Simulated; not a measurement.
# GeH₄O (singlet): correlated methods under varied settings at distance Ge1–O2 = 2.411 Å

Aim: run GeH₄O (singlet) at one geometry under a spread of methods and options, and see what each costs and gives.

Computed with an electronic-structure code, Gaussian basis. Level: the settings change from run to run.

22 further runs of the same task are left out: 1 for a known fault of the program, 2 for a mislabelled method, 13 that didn't finish, 6 set aside as unsound or not needed.

**1. What is computed**

The geometry derives from a PBE0/def2-TZVP stationary point (not a proven minimum). One bond is set to the value named and the two fragments are kept rigid. No spin-orbit coupling is included. The filled d shell of Ge may be among the frozen orbitals whatever the setting's name suggests; the logs give the count.

6 atoms, charge 0, spin multiplicity 1.

Atoms are counted from 1 here; the program's logs count them from 0.

Bond lengths: Ge1–H3 1.541 Å, Ge1–H4 1.531 Å, Ge1–H5 1.541 Å, O2–H6 0.959 Å. Angles: H3–Ge1–H4 111.4°, H3–Ge1–H5 109.7°, H4–Ge1–H5 111.4°.

**2. CCSDT/6-31G**

File in.yaml:

```yaml
crystal:
  periodic: [false, false, false]
  atoms:
    - {symbol: Ge, position_ang: [0.000000, -0.019238, 0.430612]}
    - {symbol: O, position_ang: [0.000000, 0.138966, -1.975192]}
    - {symbol: H, position_ang: [1.259685, -0.767705, 0.908035]}
    - {symbol: H, position_ang: [0.000000, 1.436121, 0.905486]}
    - {symbol: H, position_ang: [-1.259685, -0.767705, 0.908035]}
    - {symbol: H, position_ang: [0.000000, -0.720149, -2.401899]}
basis:
  gaussian: {orbitals: 6-31G}
magnetization: {spin_polarized: false}
hamiltonian: {xc: {name: r2SCAN}}
correlation: {method: ccsdt, electrons: outside_noble_gas}
scf: {lower_state_search: full}
output: {forces: true}
```

Command:

```sh
$ dft run in.yaml --threads 1 --pin off --events-out ev --progress --plain --max-ram 2393MiB
```

Standard output (excerpt; [...] marks lines left out):

```text
Functional definition: r2SCAN
  name "r2SCAN"
  cite "Furness, Kaplan, Ning, Perdew & Sun, J. Phys. Chem. Lett. 11, 8208 (2020) doi:10.1021/acs.jpclett.0c02405"
  cite "Furness, Kaplan, Ning, Perdew & Sun, J. Phys. Chem. Lett. 11, 9248 (2020) doi:10.1021/acs.jpclett.0c03077"
  parent r2scan
[...]
834 factors; integrals over basis functions are off by at most 1.5e-7 eV
[...]
mean field -58616.53275849 eV, -2154.1178471617 hartree, gradient 6.8e-6 eV, S^2 0.000000; 0 other end points of the search recorded, 0 dependent functions left out
15 core orbitals not correlated: weight in the atoms' cores, before any rotation towards them, 0.998 or more for the frozen orbitals, at most 0.001 for the correlated occupied ones
reference -58560.96989136 eV, -2152.0759494564 hartree; 7, 7 occupied and 24, 24 virtual orbitals, 834 factors
second order -5.93239384 eV of doubles, -0.37568700 eV of singles
cycle   1  -5.98397938 eV  change    3.0e-1 eV  update   1.3e-1
[...]
cycle  16  -6.63293874 eV  change   -1.7e-6 eV  update   9.8e-7
[...]
Total energy: -58567.60283010 eV, -2152.3197054591 hartree
Atom 0 at     0.000000    -0.019238     0.430612 Å, force     0.000000    -0.143086    -3.316238 eV/Å
Atom 1 at     0.000000     0.138966    -1.975192 Å, force     0.000000     1.602922     3.735238 eV/Å
Atom 2 at     1.259685    -0.767705     0.908035 Å, force     0.322132    -0.153190    -0.051055 eV/Å
Atom 3 at     0.000000     1.436121     0.905486 Å, force    -0.000000     0.414588    -0.117646 eV/Å
Atom 4 at    -1.259685    -0.767705     0.908035 Å, force    -0.322132    -0.153190    -0.051055 eV/Å
Atom 5 at     0.000000    -0.720149    -2.401899 Å, force     0.000000    -1.568044    -0.199244 eV/Å
Dipole moment:    -0.000000    -0.359281     0.483181 e Å
```

It took 20 s on 1 thread of Arm Neoverse V1, shared host.

From the report: correlation -6.6329 eV; T1 0.015; largest double amplitude 0.15. The orbitals are Kohn-Sham ones, so correlation energy and T1 don't compare with those on Hartree-Fock orbitals.

**3. CISD/def2-SVP**

Changes to in.yaml since step 2:

```diff
@@ -10,6 +10,4 @@
 basis:
-  gaussian: {orbitals: 6-31G}
-magnetization: {spin_polarized: false}
-hamiltonian: {xc: {name: r2SCAN}}
-correlation: {method: ccsdt, electrons: outside_noble_gas}
+  gaussian: {orbitals: def2-SVP}
+correlation: {active_space: {ras: {orbitals: [12, 0, 44], electrons: 24, max_holes: 2, max_particles: 2}, fixed_orbitals: true}}
 scf: {lower_state_search: full}
```

The command is unchanged.

Standard output (excerpt; [...] marks lines left out):

```text
Functional definition: HF
  name "HF"
  cite "Fock, Z. Phys. 61, 126 (1930) doi:10.1007/BF01340294"
  parent pbe
[...]
647 factors; integrals over basis functions are off by at most 1.4e-3 eV
[...]
mean field -58563.00188331 eV, -2152.1506237834 hartree, gradient 1.9e-6 eV, S^2 0.000000; 0 other end points of the search recorded, 0 dependent functions left out
reference -58563.00188331 eV, -2152.1506237834 hartree; 22, 22 occupied and 44, 44 virtual orbitals, 647 factors
state -58574.09950953 eV, -2152.5584540247 hartree
[...]
Total energy: -58574.09950953 eV, -2152.5584540247 hartree
Atom 0 at     0.000000    -0.019238     0.430612 Å, force     0.000000    -0.160376    -3.341087 eV/Å
Atom 1 at     0.000000     0.138966    -1.975192 Å, force     0.000000     0.338559     3.882525 eV/Å
Atom 2 at     1.259685    -0.767705     0.908035 Å, force    -0.232142     0.180928    -0.354171 eV/Å
Atom 3 at     0.000000     1.436121     0.905486 Å, force    -0.000000    -0.197191    -0.367156 eV/Å
Atom 4 at    -1.259685    -0.767705     0.908035 Å, force     0.232142     0.180928    -0.354171 eV/Å
Atom 5 at     0.000000    -0.720149    -2.401899 Å, force    -0.000000    -0.342848     0.534060 eV/Å
Dipole moment:     0.000000    -0.299997     0.574270 e Å
```

Run time: 18 s. Hardware: 1 thread of Arm Neoverse V1, shared host; peak memory 0.42 GiB.

From the report: 204,133 determinants.

**4. BCCD/6-31G**

Changes to in.yaml since step 3:

```diff
@@ -10,5 +10,5 @@
 basis:
-  gaussian: {orbitals: def2-SVP}
-correlation: {active_space: {ras: {orbitals: [12, 0, 44], electrons: 24, max_holes: 2, max_particles: 2}, fixed_orbitals: true}}
-scf: {lower_state_search: full}
-output: {forces: true}
+  gaussian: {orbitals: 6-31G}
+magnetization: {spin_polarized: true, initial_magnetization: 0}
+hamiltonian: {xc: {name: PBE0}}
+correlation: {method: bccd, electrons: outside_noble_gas}
```

Launched as before.

Standard output (excerpt; [...] marks lines left out):

```text
Functional definition: PBE0
  name "PBE0"
  cite "Adamo & Barone, J. Chem. Phys. 110, 6158 (1999) doi:10.1063/1.478522"
  cite "Perdew, Burke & Ernzerhof, Phys. Rev. Lett. 77, 3865 (1996) doi:10.1103/PhysRevLett.77.3865"
  parent pbe
[...]
453 factors; integrals over basis functions are off by at most 4.3e-4 eV
[...]
mean field -58608.67467367 eV, -2153.8290678707 hartree, gradient 3.8e-6 eV, S^2 0.000000; 3 other end points of the search recorded, 0 dependent functions left out
15 core orbitals not correlated: weight in the atoms' cores, before any rotation towards them, 0.999 or more for the frozen orbitals, at most 0.001 for the correlated occupied ones
reference -58561.07613885 eV, -2152.0798539798 hartree; 7, 7 occupied and 24, 24 virtual orbitals, 453 factors
second order -5.87328914 eV of doubles, -0.29639470 eV of singles
cycle   1  -5.89697634 eV  change    2.5e-1 eV  update   1.2e-1
[...]
cycle  11  -6.36039994 eV  change    6.5e-6 eV  update   7.7e-6
Total energy: -58567.43653879 eV, -2152.3135943664 hartree
```

Run time: 4.3 s. Hardware: 1 thread of Arm Neoverse V1, shared host.

From the report: ⟨S²⟩ of the determinant 0.000 (pure singlet: 0.00); correlation -6.3604 eV; largest double amplitude 0.13.

**5. CCSD(T)/6-31G**

Changes to in.yaml since step 4:

```diff
@@ -11,4 +11,5 @@
   gaussian: {orbitals: 6-31G}
-magnetization: {spin_polarized: true, initial_magnetization: 0}
-hamiltonian: {xc: {name: PBE0}}
-correlation: {method: bccd, electrons: outside_noble_gas}
+magnetization: {spin_polarized: false}
+hamiltonian: {xc: {name: B3LYP}}
+correlation: {method: ccsd_t, electrons: outside_noble_gas}
+accuracy: high
```

Same command.

Standard output (excerpt; [...] marks lines left out):

```text
Functional definition: B3LYP
  name "B3LYP"
  cite "Stephens, Devlin, Chabalowski & Frisch, J. Phys. Chem. 98, 11623 (1994) doi:10.1021/j100096a001"
  cite "Becke, Phys. Rev. A 38, 3098 (1988) doi:10.1103/PhysRevA.38.3098"
  cite "Lee, Yang & Parr, Phys. Rev. B 37, 785 (1988) doi:10.1103/PhysRevB.37.785"
  cite "Vosko, Wilk & Nusair, Can. J. Phys. 58, 1200 (1980) doi:10.1139/p80-159"
[...]
862 factors; integrals over basis functions are off by at most 4.4e-9 eV
[...]
mean field -58619.60733825 eV, -2154.2308358839 hartree, gradient 9.7e-8 eV, S^2 0.000000; 0 other end points of the search recorded, 0 dependent functions left out
15 core orbitals not correlated: weight in the atoms' cores, before any rotation towards them, 0.998 or more for the frozen orbitals, at most 0.001 for the correlated occupied ones
reference -58560.94134772 eV, -2152.0749004970 hartree; 7, 7 occupied and 24, 24 virtual orbitals, 862 factors
second order -5.93993061 eV of doubles, -0.37981722 eV of singles
cycle   1  -6.00359404 eV  change    3.0e-1 eV  update   1.1e-1
[...]
cycle  23  -6.45830790 eV  change  -6.4e-10 eV  update   1.3e-9
perturbative correction -0.17369998 eV, -0.0063833565 hartree
Total energy: -58567.57335560 eV, -2152.3186222911 hartree
```

It took 4.8 s on 1 thread of Arm Neoverse V1, shared host.

From the report: correlation -6.6320 eV; T1 0.014; largest double amplitude 0.13. The orbitals are Kohn-Sham ones, so correlation energy and T1 don't compare with those on Hartree-Fock orbitals.

**6. BCCD(T) on RHF/cc-pVDZ**

Changes to in.yaml since step 5:

```diff
@@ -10,6 +10,5 @@
 basis:
-  gaussian: {orbitals: 6-31G}
+  gaussian: {orbitals: cc-pVDZ}
 magnetization: {spin_polarized: false}
-hamiltonian: {xc: {name: B3LYP}}
-correlation: {method: ccsd_t, electrons: outside_noble_gas}
-accuracy: high
+correlation: {method: bccd_t, electrons: outside_noble_gas, diis_vectors: 2}
+output: {forces: true}
```

Launched as before.

Standard output (excerpt; [...] marks lines left out):

```text
Functional definition: HF
  name "HF"
  cite "Fock, Z. Phys. 61, 126 (1930) doi:10.1007/BF01340294"
  parent pbe
[...]
627 factors; integrals over basis functions are off by at most 1.5e-3 eV
[...]
mean field -58571.08451390 eV, -2152.4476549787 hartree, gradient 2.7e-6 eV, S^2 0.000000; 0 other end points of the search recorded, 0 dependent functions left out; unrestricted orbitals would lower it
15 core orbitals not correlated: weight in the atoms' cores, before any rotation towards them, 1.000 or more for the frozen orbitals, at most 0.000 for the correlated occupied ones
reference -58571.08451390 eV, -2152.4476549787 hartree; 7, 7 occupied and 39, 39 virtual orbitals, 627 factors
second order -8.38450394 eV of doubles, -0.00000000 eV of singles
cycle   1  -8.69676797 eV  change   -3.1e-1 eV  update   1.0e-1
[...]
cycle  15  -9.11919950 eV  change   -4.3e-6 eV  update   2.2e-6
perturbative correction -0.27664582 eV, -0.0101665463 hartree
[...]
Total energy: -58580.48035922 eV, -2152.7929459256 hartree
Atom 0 at     0.000000    -0.019238     0.430612 Å, force     0.000000    -0.304648    -3.269092 eV/Å
Atom 1 at     0.000000     0.138966    -1.975192 Å, force     0.000000     1.149521     3.491322 eV/Å
Atom 2 at     1.259685    -0.767705     0.908035 Å, force     0.050721     0.019288    -0.149194 eV/Å
Atom 3 at     0.000000     1.436121     0.905486 Å, force    -0.000000     0.145884    -0.224704 eV/Å
Atom 4 at    -1.259685    -0.767705     0.908035 Å, force    -0.050721     0.019288    -0.149194 eV/Å
Atom 5 at     0.000000    -0.720149    -2.401899 Å, force     0.000000    -1.029333     0.300861 eV/Å
Dipole moment:     0.000000    -0.269819     0.421955 e Å
```

Run time: 4.7 s. Hardware: 1 thread of Arm Neoverse V1, shared host.

From the report: correlation -9.3958 eV; largest double amplitude 0.13.

**7. MP2 on UHF/6-31G**

Changes to in.yaml since step 6:

```diff
@@ -10,5 +10,5 @@
 basis:
-  gaussian: {orbitals: cc-pVDZ}
-magnetization: {spin_polarized: false}
-correlation: {method: bccd_t, electrons: outside_noble_gas, diis_vectors: 2}
-output: {forces: true}
+  gaussian: {orbitals: 6-31G}
+magnetization: {spin_polarized: true, initial_magnetization: 0}
+correlation: {method: mp2, electrons: outside_noble_gas}
+accuracy: high
```

Same command.

Standard output (excerpt; [...] marks lines left out):

```text
Functional definition: HF
  name "HF"
  cite "Fock, Z. Phys. 61, 126 (1930) doi:10.1007/BF01340294"
  parent pbe
[...]
862 factors; integrals over basis functions are off by at most 4.4e-9 eV
[...]
mean field -58561.61612096 eV, -2152.0996979563 hartree, gradient 3.2e-8 eV, S^2 0.383074; 8 other end points of the search recorded, 0 dependent functions left out
15 core orbitals not correlated: weight in the atoms' cores, before any rotation towards them, 0.998 or more for the frozen orbitals, at most 0.001 for the correlated occupied ones
reference -58561.61612096 eV, -2152.0996979563 hartree; 7, 7 occupied and 24, 24 virtual orbitals, 862 factors
second order -4.77338181 eV of doubles, -0.00000000 eV of singles
Total energy: -58566.38950278 eV, -2152.2751165025 hartree
```

It took 3.1 s on 1 thread of Arm Neoverse V1, shared host.

From the report: ⟨S²⟩ of the determinant 0.383 (pure singlet: 0.00).

**8. HF/cc-pVDZ**

Changes to in.yaml since step 7:

```diff
@@ -10,5 +10,5 @@
 basis:
-  gaussian: {orbitals: 6-31G}
-magnetization: {spin_polarized: true, initial_magnetization: 0}
-correlation: {method: mp2, electrons: outside_noble_gas}
-accuracy: high
+  gaussian: {orbitals: cc-pVDZ}
+magnetization: {spin_polarized: false}
+hamiltonian: {xc: hf}
+output: {orbitals: {seedname: orbitals}}
```

Same command.

Standard output:

```text
Functional definition: HF
  name "HF"
  cite "Fock, Z. Phys. 61, 126 (1930) doi:10.1007/BF01340294"
  parent pbe
  exchange = exact_x
  correlation = 0
627 factors; integrals over basis functions are off by at most 1.5e-3 eV
mean field evaluation 1: about -58567.2310 eV, gradient 4.1e1 eV
mean field evaluation 2: about -58567.2328 eV, gradient 4.1e1 eV
mean field evaluation 4: about -58571.0433 eV, gradient 2.5e0 eV
mean field evaluation 8: about -58571.0844 eV, gradient 8.8e-2 eV
mean field -58571.08451390 eV, -2152.4476549787 hartree, gradient 1.2e-5 eV, S^2 0.000000; 0 other end points of the search recorded, 0 dependent functions left out
reference -58571.08451390 eV, -2152.4476549787 hartree; 22, 22 occupied and 39, 39 virtual orbitals, 627 factors
Total energy: -58571.08451390 eV, -2152.4476549787 hartree
```

Run time: 0.69 s. Hardware: 1 thread of Arm Neoverse V1, shared host.

**9. CCSD on UHF/cc-pVDZ**

Changes to in.yaml since step 8:

```diff
@@ -11,4 +11,3 @@
   gaussian: {orbitals: cc-pVDZ}
-magnetization: {spin_polarized: false}
-hamiltonian: {xc: hf}
-output: {orbitals: {seedname: orbitals}}
+magnetization: {spin_polarized: true, initial_magnetization: 0}
+correlation: {method: ccsd, electrons: outside_noble_gas}
```

Launched as before.

Standard output (excerpt; [...] marks lines left out):

```text
Functional definition: HF
  name "HF"
  cite "Fock, Z. Phys. 61, 126 (1930) doi:10.1007/BF01340294"
  parent pbe
[...]
627 factors; integrals over basis functions are off by at most 1.5e-3 eV
[...]
mean field -58571.21047318 eV, -2152.4522838969 hartree, gradient 3.1e-6 eV, S^2 0.390140; 7 other end points of the search recorded, 0 dependent functions left out
determinant -58571.21047318 eV, -2152.4522838969 hartree, with singles and doubles -58580.18332605 eV, -2152.7820301578 hartree
determinant -58569.56521991 eV, -2152.3918219545 hartree, with singles and doubles -58577.41439648 eV, -2152.6802738731 hartree
determinant -58571.08451390 eV, -2152.4476549787 hartree, with singles and doubles -58580.22834910 eV, -2152.7836847246 hartree
15 core orbitals not correlated: weight in the atoms' cores, before any rotation towards them, 0.999 or more for the frozen orbitals, at most 0.000 for the correlated occupied ones
reference -58571.21047318 eV, -2152.4522838969 hartree; 7, 7 occupied and 39, 39 virtual orbitals, 627 factors
second order -7.64982730 eV of doubles, -0.00000000 eV of singles
cycle   1  -8.97707567 eV  change   -4.2e-3 eV  update   5.9e-3
[...]
cycle   9  -9.00119203 eV  change    2.7e-6 eV  update   1.3e-5
Total energy: -58580.21166521 eV, -2152.7830716028 hartree
```

Run time: 9.5 s. Hardware: 1 thread of Arm Neoverse V1, shared host.

From the report: ⟨S²⟩ of the determinant 0.390 (pure singlet: 0.00); correlation -9.0012 eV; T1 0.066; largest double amplitude 0.14.

**10. CCSD/STO-3G**

Changes to in.yaml since step 9:

```diff
@@ -10,4 +10,5 @@
 basis:
-  gaussian: {orbitals: cc-pVDZ}
+  gaussian: {orbitals: STO-3G}
 magnetization: {spin_polarized: true, initial_magnetization: 0}
+hamiltonian: {xc: {name: B3LYP}}
 correlation: {method: ccsd, electrons: outside_noble_gas}
```

The command is unchanged.

Standard output (excerpt; [...] marks lines left out):

```text
Functional definition: B3LYP
  name "B3LYP"
  cite "Stephens, Devlin, Chabalowski & Frisch, J. Phys. Chem. 98, 11623 (1994) doi:10.1021/j100096a001"
  cite "Becke, Phys. Rev. A 38, 3098 (1988) doi:10.1103/PhysRevA.38.3098"
  cite "Lee, Yang & Parr, Phys. Rev. B 37, 785 (1988) doi:10.1103/PhysRevB.37.785"
  cite "Vosko, Wilk & Nusair, Can. J. Phys. 58, 1200 (1980) doi:10.1139/p80-159"
[...]
302 factors; integrals over basis functions are off by at most 2.7e-5 eV
[...]
mean field -57946.86892381 eV, -2129.5081551516 hartree, gradient 1.2e-6 eV, S^2 0.000000; 6 other end points of the search recorded, 0 dependent functions left out
15 core orbitals not correlated, not the lowest: weight in the atoms' cores, before any rotation towards them, 0.961 or more for the frozen orbitals, at most 0.013 for the correlated occupied ones
reference -57899.55166577 eV, -2127.7692779913 hartree; 7, 7 occupied and 5, 5 virtual orbitals, 302 factors
second order -2.73036234 eV of doubles, -0.08971050 eV of singles
cycle   1  -3.41147009 eV  change   -7.2e-1 eV  update   9.7e-2
[...]
cycle  11  -3.99356315 eV  change    5.8e-6 eV  update   3.1e-6
WARN: these amplitudes may be one of several solutions (largest doubles amplitude 0.31, level shift 0.90 eV)
Total energy: -57903.54522891 eV, -2127.9160387300 hartree
```

Run time: 3.2 s. Hardware: 1 thread of Arm Neoverse V1, shared host.

From the report: ⟨S²⟩ of the determinant 0.000 (pure singlet: 0.00); correlation -3.9936 eV; T1 0.012; largest double amplitude 0.31. The orbitals are Kohn-Sham ones, so correlation energy and T1 don't compare with those on Hartree-Fock orbitals. The report flags that the cluster equations may have other roots.

**11. The runs in one table**

Where basis and cores are those of an earlier RCCSDT(Q)/cc-pVDZ run (-58580.5485 eV), and the state is the same kind, the miss against it is given. † marks a result that the program doubts.

```csv
level,correlated,functions,energy (eV),from RCCSDT(Q) (meV),time
CCSDT/6-31G (on r2SCAN orbitals),outside noble gas,46,-58567.6028,,20 s
CISD/def2-SVP,valence,66,-58574.0995,,18 s
BCCD/6-31G (on PBE0 orbitals),outside noble gas,46,-58567.4365,,4.3 s
CCSD(T)/6-31G (on B3LYP orbitals),outside noble gas,46,-58567.5734,,4.8 s
BCCD(T) on RHF/cc-pVDZ,outside noble gas,61,-58580.4804,68.2,4.7 s
MP2 on UHF/6-31G,outside noble gas,46,-58566.3895,,3.1 s
HF/cc-pVDZ,,61,-58571.0845,9464.0,0.69 s
CCSD on UHF/cc-pVDZ,outside noble gas,61,-58580.2117,336.9,9.5 s
CCSD/STO-3G (on B3LYP orbitals) †,outside noble gas,27,-57903.5452,,3.2 s
```

**12. Summary of results**

| quantity | value |
| --- | --- |
| runs | 9 |
| quickest | HF/cc-pVDZ, 0.69 s |
| slowest | CCSDT/6-31G (on r2SCAN orbitals), 20 s |

What this shows: Total energies in different bases, with other cores or another treatment of relativity can't be set against each other. CCSDT/6-31G (on r2SCAN orbitals) took 28 times as long as HF/cc-pVDZ; the jobs differ in more than the method. Among the correlated runs with a miss given, it spans +68 to +337 meV. Hartree-Fock, CASSCF and CASCI lack dynamic correlation by design.
